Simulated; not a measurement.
# TaFe2N3: from a guess to a relaxed structure, part 2 of 2

Where does this trial cell of TaFe2N3 go when cell and atoms are let free?

DFT PBE, scalar-relativistic, plane waves, PAW. Earlier steps stand in the parts before.

## 4. Relaxation on the finer mesh

The end of the coarse run is made exact in the group found at a tolerance of 0.06 Å and reduced to its primitive cell. The moments had died out, so spin is switched off.

Input file input.yaml:

```yaml
crystal:
  lattice:
    - [4.8827107256, 0.0, 0.0]
    - [-2.4413553628, 4.2285515277, 0.0]
    - [0.0, 0.0, 2.7006756264]
  atoms:
    - { symbol: Ta, position: [0.0, 0.0, 0.5] }
    - { symbol: Fe, position: [0.3333333333, 0.6666666667, 0.5] }
    - { symbol: Fe, position: [0.6666666667, 0.3333333333, 0.5] }
    - { symbol: "N", position: [0.0, 0.5, 0.0] }
    - { symbol: "N", position: [0.5, 0.0, 0.0] }
    - { symbol: "N", position: [0.5, 0.5, 0.0] }
basis:
  ecutwfc: 420
kpoints:
  mp_grid: { grid: [12, 12, 14] }
hamiltonian:
  xc: pbe
scf:
  occupations: { method: gaussian, width: 0.1 }
output:
  forces: true
  stress: true
  eigenvalues: true
relax:
  adjacent_minimum: "off"
  f_tol: 0.01
  max_steps: 80
  cell: { stress_tol: 0.05 }
```

Launch:

```
$ dft run input.yaml --threads 1 --pin off --max-ram 2560MiB --backend cpu --events-out ev --progress --plain --runs-dir out
```

Output (excerpt; [...] marks lines left out):

```text
Warning: RAYON_NUM_THREADS=1 ignored (pool sized by the plan → 1); use --threads N
[...]
Pseudopotentials: kind: paw
Pseudopotential: Ta, paw, valence charge 13, recommended cutoff 420 eV (normal), Ta.paw
Pseudopotential: Fe, paw, valence charge 16, recommended cutoff 420 eV (normal), Fe.paw
Pseudopotential: N, paw, valence charge 5, recommended cutoff 420 eV (normal), N.paw
Functional definition: PBE
[...]
Crystal: 6 atoms, lattice volume = 55.760 Å³
Basis set: ecut = 420 eV, 1083 PW (Γ), exchange–correlation on 72×72×40 points (8 copies of the dense FFT grid, shifted against one another)
Bands: 36, of which v1, the nominal top of the filled ones, is band 30 counted from 1 (29 counted from 0)
Symmetry: 24 space group operations
Space group: P6/mmm (ITA 191), of the structure as read, at distance tolerance 3.8e-5 Å
k-points: 152 of 2016
[...]
--- Stress (GPa, compression-positive) ---
       -0.000113      -0.000000       0.000000
       -0.000000      -0.000113       0.000000
        0.000000       0.000000       0.000598
  P = ⅓ Tr σ = 0.0001 GPa (0.001 kbar)
--- Band table (eV; the first three rows and the last of 152) ---
[...]
--- Relaxed structure (4 steps of the walk, 4 accepted, 2 SCFs on fresh bases) ---
  F+E_penalty+E_count = -20040.87231989 eV   max|allowed force component| = 3.701e-17 eV/Å   (the final SCF, on the basis selected at the relaxed cell)
  cell:  # Å, volume = 55.6935 Å³
    - [4.876258090203342, 0.0, 0.0]
    - [-2.438129045101671, 4.222963381525484, 0.0]
    - [0.0, 0.0, 2.7045839053888745]
  atoms:
    - { symbol: Ta, position: [-1.2074660692373786e-35, -1.0076899940688994e-35, 0.5] }
    - { symbol: Fe, position: [0.3333333333333333, 0.6666666666666667, 0.5] }
    - { symbol: Fe, position: [0.6666666666666667, 0.3333333333333333, 0.5] }
    - { symbol: N, position: [0.0, 0.5, 0.0] }
    - { symbol: N, position: [0.5, 1.245880952918905e-35, 0.0] }
    - { symbol: N, position: [0.5, 0.5, 0.0] }
```

Wall time 3.7 min (1 thread of Intel Xeon at 2.50GHz (Skylake/Cascade Lake), shared host); peak memory 0.56 GiB.

The steps of the relaxation:

```
step  energy from step 1 (eV/cell)  largest force component (eV/Å)  pressure (GPa)  volume (Å³)
   1                        0.0000                          0.0000           -0.21        55.76
   2                       -0.0006                          0.0000            0.05        55.69
   3                       -0.0006                          0.0000            0.03        55.69
   4                       -0.0004                          0.0000            0.02        55.69
   5                       -0.0004                          0.0000            0.00        55.69
   6                       -0.0004                          0.0000            0.00        55.69
```

Step 1 is the start. Steps 4, 6 each repeat the geometry before them on a plane-wave basis chosen anew, so the energy can jump there without any move.

|  | before | after | change |
| --- | --- | --- | --- |
| a (Å) | 4.883 | 4.876 | -0.1 % |
| b (Å) | 4.883 | 4.876 | -0.1 % |
| c (Å) | 2.701 | 2.705 | +0.1 % |
| volume (Å³/atom) | 9.29 | 9.28 | -0.1 % |
| shortest distance (Å) | 1.952 | 1.952 | 0.0 % |
| space group (0.01 Å) | P6/mmm | P6/mmm | same |

Forces and stress were held to the start's 24 operations: a distortion of lower symmetry was not tested.

## 5. Changed: hubbard.sites [{species: Ta, l: d, u_eff: 3.0}], hubbard.double_counting fll

input.yaml, as its differences from that of step 4:

```diff
@@ -2,5 +2,5 @@
   lattice:
-    - [4.8827107256, 0.0, 0.0]
-    - [-2.4413553628, 4.2285515277, 0.0]
-    - [0.0, 0.0, 2.7006756264]
+    - [4.8762580902, 0.0, 0.0]
+    - [-2.4381290451, 4.2229633815, 0.0]
+    - [0.0, 0.0, 2.7045839054]
   atoms:
@@ -18,2 +18,3 @@
   xc: pbe
+  hubbard: { sites: [{ species: Ta, l: d, u_eff: 3.0 }], double_counting: fll }
 scf:
@@ -22,8 +23,3 @@
   forces: true
+  eigenvalues: true
   stress: true
-  eigenvalues: true
-relax:
-  adjacent_minimum: "off"
-  f_tol: 0.01
-  max_steps: 80
-  cell: { stress_tol: 0.05 }
```

Launch:

```
$ dft run input.yaml --threads 1 --pin off --max-ram 2560MiB --backend cpu --events-out ev --progress --plain --runs-dir out
```

Output (excerpt; [...] marks lines left out):

```text
Warning: RAYON_NUM_THREADS=1 ignored (pool sized by the plan → 1); use --threads N
Ta: projections on atomic orbitals take those of the free atom [Kr 4d10 4f14] 5s2 5p6 5d3 6s2, of charge +0.00 (hamiltonian.pseudopotentials.projection_atoms); the dataset's partial waves leave at most 6.0e-5 of an orbital's norm unspanned inside its sphere
Fe: projections on atomic orbitals take those of the free atom [Ne] 3s2 3p6 3d6 4s2, of charge +0.00 (hamiltonian.pseudopotentials.projection_atoms); the dataset's partial waves leave at most 1.1e-6 of an orbital's norm unspanned inside its sphere
N: projections on atomic orbitals take those of the free atom [He] 2s2 2p3, of charge +0.00 (hamiltonian.pseudopotentials.projection_atoms); the dataset's partial waves leave at most 9.3e-9 of an orbital's norm unspanned inside its sphere
[...]
[... 1 set-up line as earlier in the session ...]
[...]
SCF converged after 13 iterations
Free energy (F): -20037.524561 eV
[...]
E sigma→0 (E₀):  -20037.516309 eV
Entropy (-TS):   -0.016503 eV (-2.751 meV/atom)
Fermi energy:    18.561031 eV
[...]
--- Forces (eV/Å), atoms counted from 1 ---
  atom   1  Ta     0.00000000    -0.00000000     0.00000000
  atom   2  Fe     0.00000000     0.00000000     0.00000000
  atom   3  Fe     0.00000000    -0.00000000     0.00000000
  atom   4  N      0.00000000     0.00000000     0.00000000
  atom   5  N      0.00000000    -0.00000000     0.00000000
  atom   6  N      0.00000000     0.00000000     0.00000000
[...]
--- Stress (GPa, compression-positive) ---
        0.114414       0.000000       0.000000
        0.000000       0.114414       0.000000
        0.000000       0.000000       3.893139
  P = ⅓ Tr σ = 1.3740 GPa (13.740 kbar)
--- Band table (eV; the first three rows and the last of 152) ---
[...]
Occupation matrices written to <dir>
```

It took 73 s on 1 thread of Intel Xeon at 2.50GHz (Skylake/Cascade Lake), shared host; peak memory 0.77 GiB.

```csv
run,ending,energy change,pressure (GPa),gap (eV),force (eV/Å),cycles,time
step 4,converged,0,0.0,0.00,0.00,-,3.7 min
variant,converged,+558.0 meV/atom (Hubbard term changed: no physical gain or loss),1.4,0.00,0.00,13,73 s
```

Changing the Hubbard U and double counting of the Hubbard term moves the energy by +558.0 meV/atom, and the pressure goes from 0.0 to 1.4 GPa. The U term adds an energy of its own, so the shift says nothing about which run is better.

## 6. What came out

What follows sums up all 2 parts. Changes of volume or cell count from the first structure of part 1.

| quantity | value |
| --- | --- |
| symmetry at the end (tolerance 0.05 Å) | space group P6/mmm (No. 191) |
| conventional cell | a = 4.876 Å, b = 4.876 Å, c = 2.705 Å, α = 90.00°, β = 90.00°, γ = 120.00° |
| volume | 9.28 Å³/atom |
| energy over the elements (uncorrected; H, N, O, F and Cl as molecules) | +0.73 eV/atom |
| gap on the mesh | none (metal) |

What this shows: The space group P6/mmm (No. 191) is kept, and the volume per atom shrinks by 16.5 % from the first guess. With a positive formation energy it can't be a ground state. No finished test with a distortion of lower symmetry is shown, so the end may be a saddle point. The runs treat Ta without spin-orbit coupling. Some metallic runs here have no spin polarisation while others do; where cell and settings agree, the difference is what magnetism gains. Other magnetic orders were not searched.
